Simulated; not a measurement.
# Hf2S: tests of the settings, part 2 of 2

Aim, for Hf2S: sweep the k-point mesh shifted by half a step.

DFT r2SCAN, scalar-relativistic, plane waves, PAW. Earlier steps stand in the parts before.

## Step 4: K-point mesh shifted by half a step set to 6×6×2

File input.yaml:

```yaml
crystal:
  lattice:
    - [3.3742737662, 0.0, 0.0]
    - [-1.6871368831, 2.9222068008, 0.0]
    - [0.0, 0.0, 11.71740703]
  atoms:
    - { symbol: Hf, position: [0.6666666667, 0.3333333333, 0.89981164] }
    - { symbol: Hf, position: [0.3333333333, 0.6666666667, 0.39981164] }
    - { symbol: Hf, position: [0.6666666667, 0.3333333333, 0.60018836] }
    - { symbol: Hf, position: [0.3333333333, 0.6666666667, 0.10018836] }
    - { symbol: S, position: [0.0, 0.0, 0.75] }
    - { symbol: S, position: [0.0, 0.0, 0.25] }
basis:
  ecutwfc: 500
kpoints:
  mp_grid: { grid: [6, 6, 2], shift: [0.5, 0.5, 0.5] }
hamiltonian:
  xc: r2scan
scf:
  occupations: { method: gaussian, width: 0.1 }
output:
  forces: true
  stress: true
  eigenvalues: true
```

On the command line:

```bash
$ dft run input.yaml --threads 1 --pin off --max-ram 2560MiB --backend cpu --events-out ev --progress --plain --runs-dir out
```

Output:

```text
Warning: crystal.symmetry: narrowed to the stabiliser of the k-point mesh — unitary ops 24 → 8; excluded 16 operations that carry a point of the 6×6×2 mesh (shift [0.5, 0.5, 0.5]) off the mesh (the run samples exactly the mesh kpoints.mp_grid names, as under crystal.symmetry.detect: false, and its converged state has the mesh's symmetry, not the crystal's; ε∞, the Born charges and the force constants of a linear response (`dielectric:` by the response, `phonons.method: dfpt`) are averaged over those of the crystal's operations that the state keeps within a tolerance, where `mesh_tensors`, `unaveraged_element` or `gamma_mean_max_change_ev_ang2` stands beside them; a row that `dielectric.field_direction` solves alone is averaged likewise, with nothing beside; a Γ-centred mesh of equal divisions is mapped onto itself by every operation and keeps the whole group, as does a half-shifted one under kpoints.further_shifts: images)
Warning: RAYON_NUM_THREADS=1 ignored (pool sized by the plan → 1); use --threads N
Engine: dft, x86_64-unknown-linux-gnu
Pseudopotentials: kind: paw
Pseudopotential: Hf, paw, valence charge 26, recommended cutoff 500 eV (meta_gga), Hf.paw
Pseudopotential: S, paw, valence charge 6, recommended cutoff 500 eV (meta_gga), S.paw
Functional definition: r2SCAN
  parameter k0 = 0.174
  parameter k1 = 0.065
  parameter a1 = 4.9479
  exchange = r2scan_x(k0 = k0, k1 = k1, a1 = a1)
  correlation = r2scan_c
Crystal: 6 atoms, lattice volume = 115.537 Å³
Basis set: ecut = 500 eV, 2923 PW (Γ), exchange–correlation on 100×100×360 points (64 copies of the dense FFT grid, shifted against one another)
Bands: 70, of which v1, the nominal top of the filled ones, is band 58 counted from 1 (57 counted from 0)
Symmetry: 8 space group operations
k-points: 12 of 72
Non-local potential: Hf, projectors of the file, l = 0: 3, l = 1: 2, l = 2: 2, l = 3: 3
Non-local potential: S, projectors of the file, l = 0: 2, l = 1: 2, l = 2: 2
PAW form: soft (Blöchl's): semilocal exchange-correlation on the pseudo side does not see the compensation charge
PAW frozen core: Hf, regenerated for the run's functional (the file was generated under x = pbe(κ = 0.804, μ = 0.2195149727645171), c = pbe(β = 0.06672455060314922))
PAW frozen core: S, regenerated for the run's functional (the file was generated under x = pbe(κ = 0.804, μ = 0.2195149727645171), c = pbe(β = 0.06672455060314922))
PAW one-centre angular grid: Hf, 974 points (default); XC on 160 Gauss nodes
PAW one-centre angular grid: S, 302 points (default); XC on 160 Gauss nodes
Initial density: superposition of atomic densities (neutral atoms: chi_scale 0, normalization atom), corrected by the library's trained network
Initial wavefunctions: pseudopotential atomic-orbital guess
Functional: x = r2scan, c = r2scan; τ floored in thin density (d = 2e-4 eV/Å³)
SCF iter   1: F=—  HF=-64750.794604 eV  |F-HF|=—  |Δ(HF+E_count)|=         —  Δρ=9.08e-3  dr2=1.15e-1  dr2_τ=1.13e-1  ethr=1.77e-3  ⟨swp⟩=5.2  Hψ=2746  notcnv=0  defer=3
preconditioner: auto → Kerker (q_TF=auto, 2.730 Å⁻¹)  [metal: Δε(μ)=0.088 eV  Ē_g=18.002 eV  σ=0.100 eV  W_gap=0.46  n_scr=52 (ndim 8)  ℏωp=35.9 eV  f_vac=0.000  D(μ)=3.61/eV (n_scr^D=26)]
SCF iter   2: F=—  HF=-64750.884555 eV  |F-HF|=—  |Δ(HF+E_count)|=   9.00e-2  Δρ=5.34e-3  dr2=5.05e-2  dr2_τ=4.28e-3  ethr=9.91e-5  ⟨swp⟩=2.0  Hψ=1751  notcnv=0  defer=61
preconditioner: auto → Resta (q_TF=auto, 2.730 Å⁻¹)  ε∞=5.1  [insulator: Δε(μ)=0.099 eV  Ē_g=17.733 eV  σ=0.100 eV  W_gap=0.50  n_scr=52 (ndim 8)  ℏωp=35.9 eV  f_vac=0.000  D(μ)=3.42/eV (n_scr^D=26)  ε∞_Penn≈5.1]
SCF iter   3: F=—  HF=-64750.880527 eV  |F-HF|=—  |Δ(HF+E_count)|=   4.03e-3  Δρ=3.80e-3  dr2=2.17e-2  dr2_τ=7.13e-4  ethr=4.36e-5  ⟨swp⟩=2.0  Hψ=1184  notcnv=0  defer=37
automatic band count: iteration 3 solves 68 bands in place of 70: the levels show a gap, and the empty bands left out lie too high to hold charge; the band table lists the bands solved (type scf.n_extra_bands for more)
SCF iter   4: F=—  HF=-64750.882811 eV  |F-HF|=—  |Δ(HF+E_count)|=   2.28e-3  Δρ=8.64e-4  dr2=1.96e-3  dr2_τ=1.22e-4  ethr=1.87e-5  ⟨swp⟩=4.0  Hψ=1903  notcnv=0  defer=60
automatic band count: iteration 4 solves 70 bands in place of 68: the levels no longer show a gap clear of their residuals, so the SCF keeps every band
SCF iter   5: F=—  HF=-64750.882879 eV  |F-HF|=—  |Δ(HF+E_count)|=   6.84e-5  Δρ=2.35e-4  dr2=9.24e-5  dr2_τ=1.64e-6  ethr=1.69e-6  ⟨swp⟩=2.0  Hψ=1108  notcnv=0  defer=60
SCF iter   6: F=—  HF=-64750.882915 eV  |F-HF|=—  |Δ(HF+E_count)|=   3.55e-5  Δρ=6.09e-5  dr2=5.84e-6  dr2_τ=2.67e-7  ethr=7.96e-8  ⟨swp⟩=2.0  Hψ=1286  notcnv=0  defer=60
SCF iter   7: F=—  HF=-64750.882918 eV  |F-HF|=—  |Δ(HF+E_count)|=   3.14e-6  Δρ=1.39e-5  dr2=2.31e-7  dr2_τ=3.12e-8  ethr=5.04e-9  ⟨swp⟩=2.0  Hψ=1363  notcnv=0  defer=60
SCF iter   8: F=-64750.882918 eV  HF=-64750.882918 eV  |F-HF|=6.12e-9  |Δ(HF+E_count)|=   1.33e-7  Δρ=3.35e-6  dr2=1.14e-8  dr2_τ=1.81e-10  ethr=8.62e-11  ⟨swp⟩=10.2  Hψ=4317  notcnv=0
SCF 1 converged in 8 iterations: F = -64750.882918 eV  dr2 = 1.14e-8
SCF converged after 8 iterations
Free energy (F): -64750.882918 eV
Harris-Foulkes:  -64750.882918 eV  (|F-HF|=6.12e-9)
Internal energy: -64750.865419 eV  (E = F + TS)
E sigma→0 (E₀):  -64750.874168 eV
Entropy (-TS):   -0.017499 eV (-2.917 meV/atom)
Fermi energy:    18.644737 eV
--- Per-component energies (eV) ---
  E_band       = 10.298168
  E_kinetic    = 1913.663605
  E_local      = -22269.692098  (includes V_loc(G=0)·N_el)
  E_nonlocal   = -4939.490304
  E_hartree    = 10463.376140
  E_xc         = -1319.770468
  E_vxc        = -1365.143056  (∫ρ·V_xc dr)
  E_paw        = -29025.798453  (= ΣΔE_a)
  E_vpaw       = 5678.247085  (= ΣTr[D̂ρ^β])
  E_aug_tail   = -0.000002  (compensation charges beyond the density's cutoff)
  E_vtau       = 65.960950  (kinetic-family band-sum trace: ∫τ·v_τ [+ j·A + Jᵃ·Aᵃ] dr)
  E_ewald      = -19574.220391
  E_core_change = 1.066554  (= ΣΔE_core)
  E_smearing   = -0.017499  (= −TS)
  E_closure    = 0.000000  (closes the sum)
  Σ components = -64750.882918   (vs F -64750.882918, Δ=0.00e0)
--- Forces (eV/Å), atoms counted from 1 ---
  atom   1  Hf    -0.05051357     0.02916402     0.06972333
  atom   2  Hf     0.05051357    -0.02916402     0.06972333
  atom   3  Hf    -0.05051357     0.02916402    -0.06972333
  atom   4  Hf     0.05051357    -0.02916402    -0.06972333
  atom   5  S      0.01868785    -0.01078943     0.00000000
  atom   6  S     -0.01868785     0.01078943     0.00000000
  max |Σ_I F_I| component: 6.94e-18 eV/Å
--- Stress (GPa, compression-positive) ---
        0.410053       0.653481       0.000000
        0.653481       1.164628      -0.000000
        0.000000      -0.000000       1.282001
  P = ⅓ Tr σ = 0.9522 GPa (9.522 kbar)
--- Band table (eV; the first three rows and the last of 12) ---
  k-point 0: bands = ["-45.5808", "-45.5786", "-45.5342", "-45.5320", "-13.9450", "-13.8681", "-13.5832", "-13.5409", "-13.4689", "-13.4611", "-13.4161", "-13.3939", "-13.3817", "-13.3628", "-13.3455", "-13.3377", "2.4255", "2.4846", "5.9807", "5.9829", "5.9835", "5.9871", "5.9915", "5.9918", "5.9961", "5.9980", "6.0016", "6.0047", "6.0101", "6.0148", "6.0191", "6.0213", "6.0252", "6.0259", "6.0275", "6.0294", "6.0325", "6.0327", "6.0335", "6.0368", "6.0371", "6.0389", "6.0628", "6.0630", "6.0657", "6.0659", "10.7231", "11.2735", "13.4610", "13.8418", "14.4291", "14.6415", "14.7807", "15.3971", "16.4436", "17.2164", "18.5740", "18.5801", "19.2266", "19.2554", "19.5364", "19.6263", "20.1794", "20.3072", "20.6825", "21.0130", "21.3583", "21.5260", "21.7401", "21.7988"]
  k-point 1: bands = ["-45.5651", "-45.5629", "-45.5321", "-45.5300", "-13.8868", "-13.8305", "-13.7480", "-13.7157", "-13.5743", "-13.5512", "-13.4895", "-13.4739", "-13.4274", "-13.3809", "-13.3778", "-13.3678", "2.9420", "2.9592", "5.9840", "5.9847", "5.9880", "5.9935", "5.9951", "5.9981", "6.0006", "6.0043", "6.0114", "6.0150", "6.0172", "6.0194", "6.0200", "6.0241", "6.0246", "6.0255", "6.0263", "6.0279", "6.0295", "6.0351", "6.0384", "6.0427", "6.0466", "6.0472", "6.0489", "6.0505", "6.0522", "6.0560", "11.7100", "11.7649", "12.0244", "12.1230", "13.9591", "14.0274", "15.5378", "15.5839", "16.6031", "16.9070", "17.6215", "17.6921", "18.8860", "19.6231", "19.7441", "19.8165", "20.8222", "20.9901", "21.2831", "21.4562", "21.9241", "22.4409", "22.7004", "22.8543"]
  k-point 2: bands = ["-45.5506", "-45.5485", "-45.5336", "-45.5315", "-13.8802", "-13.8689", "-13.8455", "-13.8300", "-13.5915", "-13.5716", "-13.5469", "-13.5156", "-13.4705", "-13.4214", "-13.4023", "-13.3922", "3.3547", "3.3698", "5.9813", "5.9825", "5.9901", "5.9962", "5.9986", "6.0031", "6.0036", "6.0104", "6.0110", "6.0139", "6.0180", "6.0203", "6.0237", "6.0238", "6.0278", "6.0291", "6.0301", "6.0323", "6.0342", "6.0355", "6.0392", "6.0420", "6.0463", "6.0479", "6.0515", "6.0524", "6.0630", "6.0684", "10.8301", "10.8954", "12.2479", "12.3287", "13.6405", "13.6858", "16.0134", "16.1156", "16.5915", "16.9055", "17.1848", "17.4379", "18.6878", "19.3539", "19.4695", "20.5926", "22.0189", "22.0898", "22.3157", "22.7592", "23.2068", "23.4555", "23.6541", "23.7245"]
  k-point 11: bands = ["-45.5539", "-45.5518", "-45.5328", "-45.5307", "-13.8837", "-13.8605", "-13.8413", "-13.8232", "-13.5684", "-13.5451", "-13.5371", "-13.5292", "-13.4698", "-13.4143", "-13.3854", "-13.3771", "3.2674", "3.2892", "5.9808", "5.9819", "5.9898", "5.9956", "5.9981", "6.0027", "6.0061", "6.0095", "6.0118", "6.0126", "6.0169", "6.0205", "6.0240", "6.0253", "6.0261", "6.0291", "6.0311", "6.0321", "6.0362", "6.0374", "6.0389", "6.0392", "6.0450", "6.0489", "6.0492", "6.0503", "6.0563", "6.0662", "10.8842", "11.0204", "12.1437", "12.2677", "13.9471", "14.0600", "15.7822", "15.9877", "16.5233", "16.7544", "17.2737", "17.4716", "18.4652", "19.4875", "19.6105", "20.5167", "21.9471", "22.0378", "22.1325", "22.5756", "22.7500", "23.1748", "23.2089", "23.4719"]
```

It took 27 s on 1 thread of Intel Xeon at 2.50GHz (Skylake/Cascade Lake), shared host; peak memory 0.68 GiB.

This run gives -10791.8124 eV/atom at zero smearing, pressure 0.95 GPa, largest force 0.091 eV/Å and no gap on the mesh. The log warns that the mesh lowers the symmetry.

## Step 5: K-point mesh shifted by half a step: 12×12×2

input.yaml: that of step 4 with these lines changed.

```diff
@@ -15,3 +15,3 @@
 kpoints:
-  mp_grid: { grid: [6, 6, 2], shift: [0.5, 0.5, 0.5] }
+  mp_grid: { grid: [12, 12, 2], shift: [0.5, 0.5, 0.5] }
 hamiltonian:
```

On the command line:

```bash
$ dft run input.yaml --threads 1 --pin off --max-ram 2560MiB --backend cpu --events-out ev --progress --plain --runs-dir out
```

Output:

```text
Warning: crystal.symmetry: narrowed to the stabiliser of the k-point mesh — unitary ops 24 → 8; excluded 16 operations that carry a point of the 12×12×2 mesh (shift [0.5, 0.5, 0.5]) off the mesh (the run samples exactly the mesh kpoints.mp_grid names, as under crystal.symmetry.detect: false, and its converged state has the mesh's symmetry, not the crystal's; ε∞, the Born charges and the force constants of a linear response (`dielectric:` by the response, `phonons.method: dfpt`) are averaged over those of the crystal's operations that the state keeps within a tolerance, where `mesh_tensors`, `unaveraged_element` or `gamma_mean_max_change_ev_ang2` stands beside them; a row that `dielectric.field_direction` solves alone is averaged likewise, with nothing beside; a Γ-centred mesh of equal divisions is mapped onto itself by every operation and keeps the whole group, as does a half-shifted one under kpoints.further_shifts: images)
Warning: RAYON_NUM_THREADS=1 ignored (pool sized by the plan → 1); use --threads N
[... 10 set-up lines as earlier in the session ...]
Crystal: 6 atoms, lattice volume = 115.537 Å³
Basis set: ecut = 500 eV, 2923 PW (Γ), exchange–correlation on 100×100×360 points (64 copies of the dense FFT grid, shifted against one another)
Bands: 70, of which v1, the nominal top of the filled ones, is band 58 counted from 1 (57 counted from 0)
[... 1 set-up line as earlier in the session ...]
k-points: 42 of 288
[... 10 set-up lines as earlier in the session ...]
SCF iter   1: F=—  HF=-64750.804376 eV  |F-HF|=—  |Δ(HF+E_count)|=         —  Δρ=9.11e-3  dr2=1.13e-1  dr2_τ=1.14e-1  ethr=1.77e-3  ⟨swp⟩=5.1  Hψ=9575  notcnv=0  defer=15
preconditioner: auto → Kerker (q_TF=auto, 2.730 Å⁻¹)  [metal: Δε(μ)=0.032 eV  Ē_g=17.998 eV  σ=0.100 eV  W_gap=0.18  n_scr=52 (ndim 8)  ℏωp=35.9 eV  f_vac=0.000  D(μ)=2.63/eV (n_scr^D=6)]
SCF iter   2: F=—  HF=-64750.893917 eV  |F-HF|=—  |Δ(HF+E_count)|=   8.95e-2  Δρ=5.34e-3  dr2=4.93e-2  dr2_τ=4.28e-3  ethr=9.72e-5  ⟨swp⟩=2.0  Hψ=6142  notcnv=0  defer=200
SCF iter   3: F=—  HF=-64750.892415 eV  |F-HF|=—  |Δ(HF+E_count)|=   1.50e-3  Δρ=4.06e-3  dr2=3.35e-2  dr2_τ=7.07e-4  ethr=4.25e-5  ⟨swp⟩=2.0  Hψ=3916  notcnv=0  defer=200
SCF iter   4: F=—  HF=-64750.893221 eV  |F-HF|=—  |Δ(HF+E_count)|=   8.06e-4  Δρ=9.44e-4  dr2=4.59e-3  dr2_τ=9.01e-5  ethr=2.89e-5  ⟨swp⟩=2.0  Hψ=4503  notcnv=0  defer=200
SCF iter   5: F=—  HF=-64750.892813 eV  |F-HF|=—  |Δ(HF+E_count)|=   4.08e-4  Δρ=3.66e-4  dr2=6.91e-4  dr2_τ=7.29e-6  ethr=3.96e-6  ⟨swp⟩=2.0  Hψ=3236  notcnv=0  defer=200
SCF iter   6: F=—  HF=-64750.892744 eV  |F-HF|=—  |Δ(HF+E_count)|=   6.87e-5  Δρ=1.00e-4  dr2=1.98e-5  dr2_τ=3.62e-7  ethr=5.96e-7  ⟨swp⟩=2.0  Hψ=4510  notcnv=0  defer=200
SCF iter   7: F=—  HF=-64750.892757 eV  |F-HF|=—  |Δ(HF+E_count)|=   1.32e-5  Δρ=3.00e-5  dr2=1.28e-6  dr2_τ=3.13e-8  ethr=1.71e-8  ⟨swp⟩=2.0  Hψ=4926  notcnv=0  defer=200
SCF iter   8: F=—  HF=-64750.892758 eV  |F-HF|=—  |Δ(HF+E_count)|=   7.94e-7  Δρ=8.54e-6  dr2=1.06e-7  dr2_τ=3.89e-9  ethr=1.10e-9  ⟨swp⟩=2.0  Hψ=5133  notcnv=0  defer=200
SCF iter   9: F=-64750.892758 eV  HF=-64750.892758 eV  |F-HF|=1.50e-9  |Δ(HF+E_count)|=   4.90e-8  Δρ=2.25e-6  dr2=4.82e-9  dr2_τ=5.10e-10  ethr=8.62e-11  ⟨swp⟩=8.7  Hψ=12804  notcnv=0
SCF 1 converged in 9 iterations: F = -64750.892758 eV  dr2 = 4.82e-9
SCF converged after 9 iterations
Free energy (F): -64750.892758 eV
Harris-Foulkes:  -64750.892758 eV  (|F-HF|=1.50e-9)
Internal energy: -64750.879813 eV  (E = F + TS)
E sigma→0 (E₀):  -64750.886286 eV
Entropy (-TS):   -0.012945 eV (-2.158 meV/atom)
Fermi energy:    18.608884 eV
--- Per-component energies (eV) ---
  E_band       = 10.053915
  E_kinetic    = 1913.563131
  E_local      = -22269.380385  (includes V_loc(G=0)·N_el)
  E_nonlocal   = -4939.480520
  E_hartree    = 10463.116497
  E_xc         = -1319.759920
  E_vxc        = -1365.130277  (∫ρ·V_xc dr)
  E_paw        = -29025.784776  (= ΣΔE_a)
  E_vpaw       = 5678.287810  (= ΣTr[D̂ρ^β])
  E_aug_tail   = -0.000002  (compensation charges beyond the density's cutoff)
  E_vtau       = 65.961383  (kinetic-family band-sum trace: ∫τ·v_τ [+ j·A + Jᵃ·Aᵃ] dr)
  E_ewald      = -19574.220391
  E_core_change = 1.066554  (= ΣΔE_core)
  E_smearing   = -0.012945  (= −TS)
  E_closure    = -0.000000  (closes the sum)
  Σ components = -64750.892758   (vs F -64750.892758, Δ=0.00e0)
--- Forces (eV/Å), atoms counted from 1 ---
  atom   1  Hf     0.01651675    -0.00953595    -0.03923991
  atom   2  Hf    -0.01651675     0.00953595    -0.03923991
  atom   3  Hf     0.01651675    -0.00953595     0.03923991
  atom   4  Hf    -0.01651675     0.00953595     0.03923991
  atom   5  S     -0.00677306     0.00391043     0.00000000
  atom   6  S      0.00677306    -0.00391043     0.00000000
  max |Σ_I F_I| component: 2.08e-17 eV/Å
--- Stress (GPa, compression-positive) ---
        0.714187       0.123671      -0.000000
        0.123671       0.856990      -0.000000
       -0.000000      -0.000000       1.204032
  P = ⅓ Tr σ = 0.9251 GPa (9.251 kbar)
--- Band table (eV; the first three rows and the last of 42) ---
  k-point 0: bands = ["-45.5882", "-45.5860", "-45.5382", "-45.5360", "-13.9655", "-13.8842", "-13.5218", "-13.4751", "-13.4476", "-13.4408", "-13.4283", "-13.3783", "-13.3549", "-13.3469", "-13.3392", "-13.3322", "2.2794", "2.3578", "5.9744", "5.9790", "5.9803", "5.9822", "5.9877", "5.9890", "5.9937", "5.9943", "5.9967", "5.9977", "6.0037", "6.0068", "6.0126", "6.0192", "6.0226", "6.0251", "6.0260", "6.0265", "6.0280", "6.0296", "6.0312", "6.0320", "6.0351", "6.0367", "6.0638", "6.0639", "6.0675", "6.0676", "10.4085", "11.0502", "13.8577", "14.4796", "14.6540", "14.7485", "14.8298", "15.1543", "16.6863", "17.5435", "18.8573", "18.9158", "19.0254", "19.1374", "19.3493", "19.6037", "19.7380", "20.5451", "20.7089", "20.8667", "21.0871", "21.1690", "21.7184", "21.7691"]
  k-point 1: bands = ["-45.5833", "-45.5811", "-45.5371", "-45.5349", "-13.9427", "-13.8663", "-13.5928", "-13.5524", "-13.4710", "-13.4632", "-13.4225", "-13.4034", "-13.3946", "-13.3612", "-13.3487", "-13.3415", "2.4442", "2.5016", "5.9788", "5.9804", "5.9814", "5.9850", "5.9882", "5.9901", "5.9938", "5.9959", "5.9984", "6.0014", "6.0080", "6.0121", "6.0168", "6.0181", "6.0229", "6.0236", "6.0246", "6.0263", "6.0291", "6.0297", "6.0305", "6.0338", "6.0351", "6.0366", "6.0585", "6.0588", "6.0613", "6.0616", "10.7547", "11.2953", "13.3916", "13.7562", "14.4920", "14.6496", "14.7618", "15.4138", "16.4212", "17.1863", "18.5206", "18.5339", "19.2112", "19.2918", "19.4990", "19.6950", "20.1610", "20.4002", "20.7169", "21.0305", "21.3149", "21.5182", "21.5977", "21.9836"]
  k-point 2: bands = ["-45.5756", "-45.5735", "-45.5358", "-45.5336", "-13.9106", "-13.8433", "-13.6831", "-13.6481", "-13.5142", "-13.4999", "-13.4735", "-13.4574", "-13.4165", "-13.3637", "-13.3627", "-13.3547", "2.7026", "2.7335", "5.9808", "5.9831", "5.9836", "5.9867", "5.9913", "5.9925", "5.9964", "5.9990", "6.0039", "6.0064", "6.0132", "6.0157", "6.0192", "6.0196", "6.0214", "6.0232", "6.0237", "6.0244", "6.0278", "6.0289", "6.0330", "6.0344", "6.0390", "6.0442", "6.0506", "6.0510", "6.0529", "6.0541", "11.2766", "11.6362", "12.5151", "12.8107", "14.3142", "14.4124", "15.1174", "15.5504", "16.3819", "16.9358", "17.9884", "18.0098", "18.9514", "19.6344", "19.6958", "20.0170", "20.3249", "20.6062", "20.9554", "21.3192", "21.4194", "21.8707", "22.0294", "22.4424"]
  k-point 41: bands = ["-45.5545", "-45.5524", "-45.5363", "-45.5343", "-13.8898", "-13.8783", "-13.8546", "-13.8410", "-13.5611", "-13.5550", "-13.5470", "-13.5267", "-13.4818", "-13.4285", "-13.3929", "-13.3846", "3.3360", "3.3547", "5.9769", "5.9776", "5.9867", "5.9949", "5.9954", "6.0004", "6.0023", "6.0061", "6.0090", "6.0097", "6.0165", "6.0185", "6.0219", "6.0240", "6.0258", "6.0280", "6.0289", "6.0306", "6.0306", "6.0320", "6.0355", "6.0408", "6.0413", "6.0450", "6.0472", "6.0479", "6.0559", "6.0642", "10.7618", "10.8351", "12.2002", "12.3028", "13.9053", "14.0217", "15.9198", "16.0064", "16.5151", "16.8264", "17.1639", "17.4224", "18.4319", "19.4454", "19.5819", "20.5740", "22.1968", "22.4080", "22.5047", "22.7048", "23.1836", "23.3662", "23.4136", "23.6508"]
```

It took 76 s on 1 thread of Intel Xeon at 2.50GHz (Skylake/Cascade Lake), shared host; peak memory 0.81 GiB.

Read-out: -10791.8144 eV/atom at zero smearing, pressure 0.93 GPa, largest force 0.044 eV/Å and no gap on the mesh. The log warns that the mesh lowers the symmetry.

## Step 6: Summary: the k-point mesh shifted by half a step

ΔE: energy per atom at zero smearing, less that of the base run (12×12×4 mesh through Γ, Gaussian smearing of 0.1 eV). Pressure is positive in compression.

```csv
shifted mesh,ΔE (meV/atom),pressure (GPa),largest change of a force component (eV/Å),irreducible points,SCF cycles,CPU time
6×6×1,24.8,1.28,0.049,12,9,26 s
6×6×2,3.01,0.95,0.085,12,8,27 s
12×12×2,0.99,0.93,0.024,42,9,76 s
```

CPU times come from a shared host, so they are rough.

## Step 7: Outcome

What follows sums up all 2 parts.

| quantity | value |
| --- | --- |
| largest energy shift, k-point mesh shifted by half a step | 24.8 meV/atom at 6×6×1 |

In words: The densest shifted mesh lands 0.99 meV/atom from the base run. The shift lowers the symmetry that the mesh keeps. Spin-orbit coupling is left out for Hf.
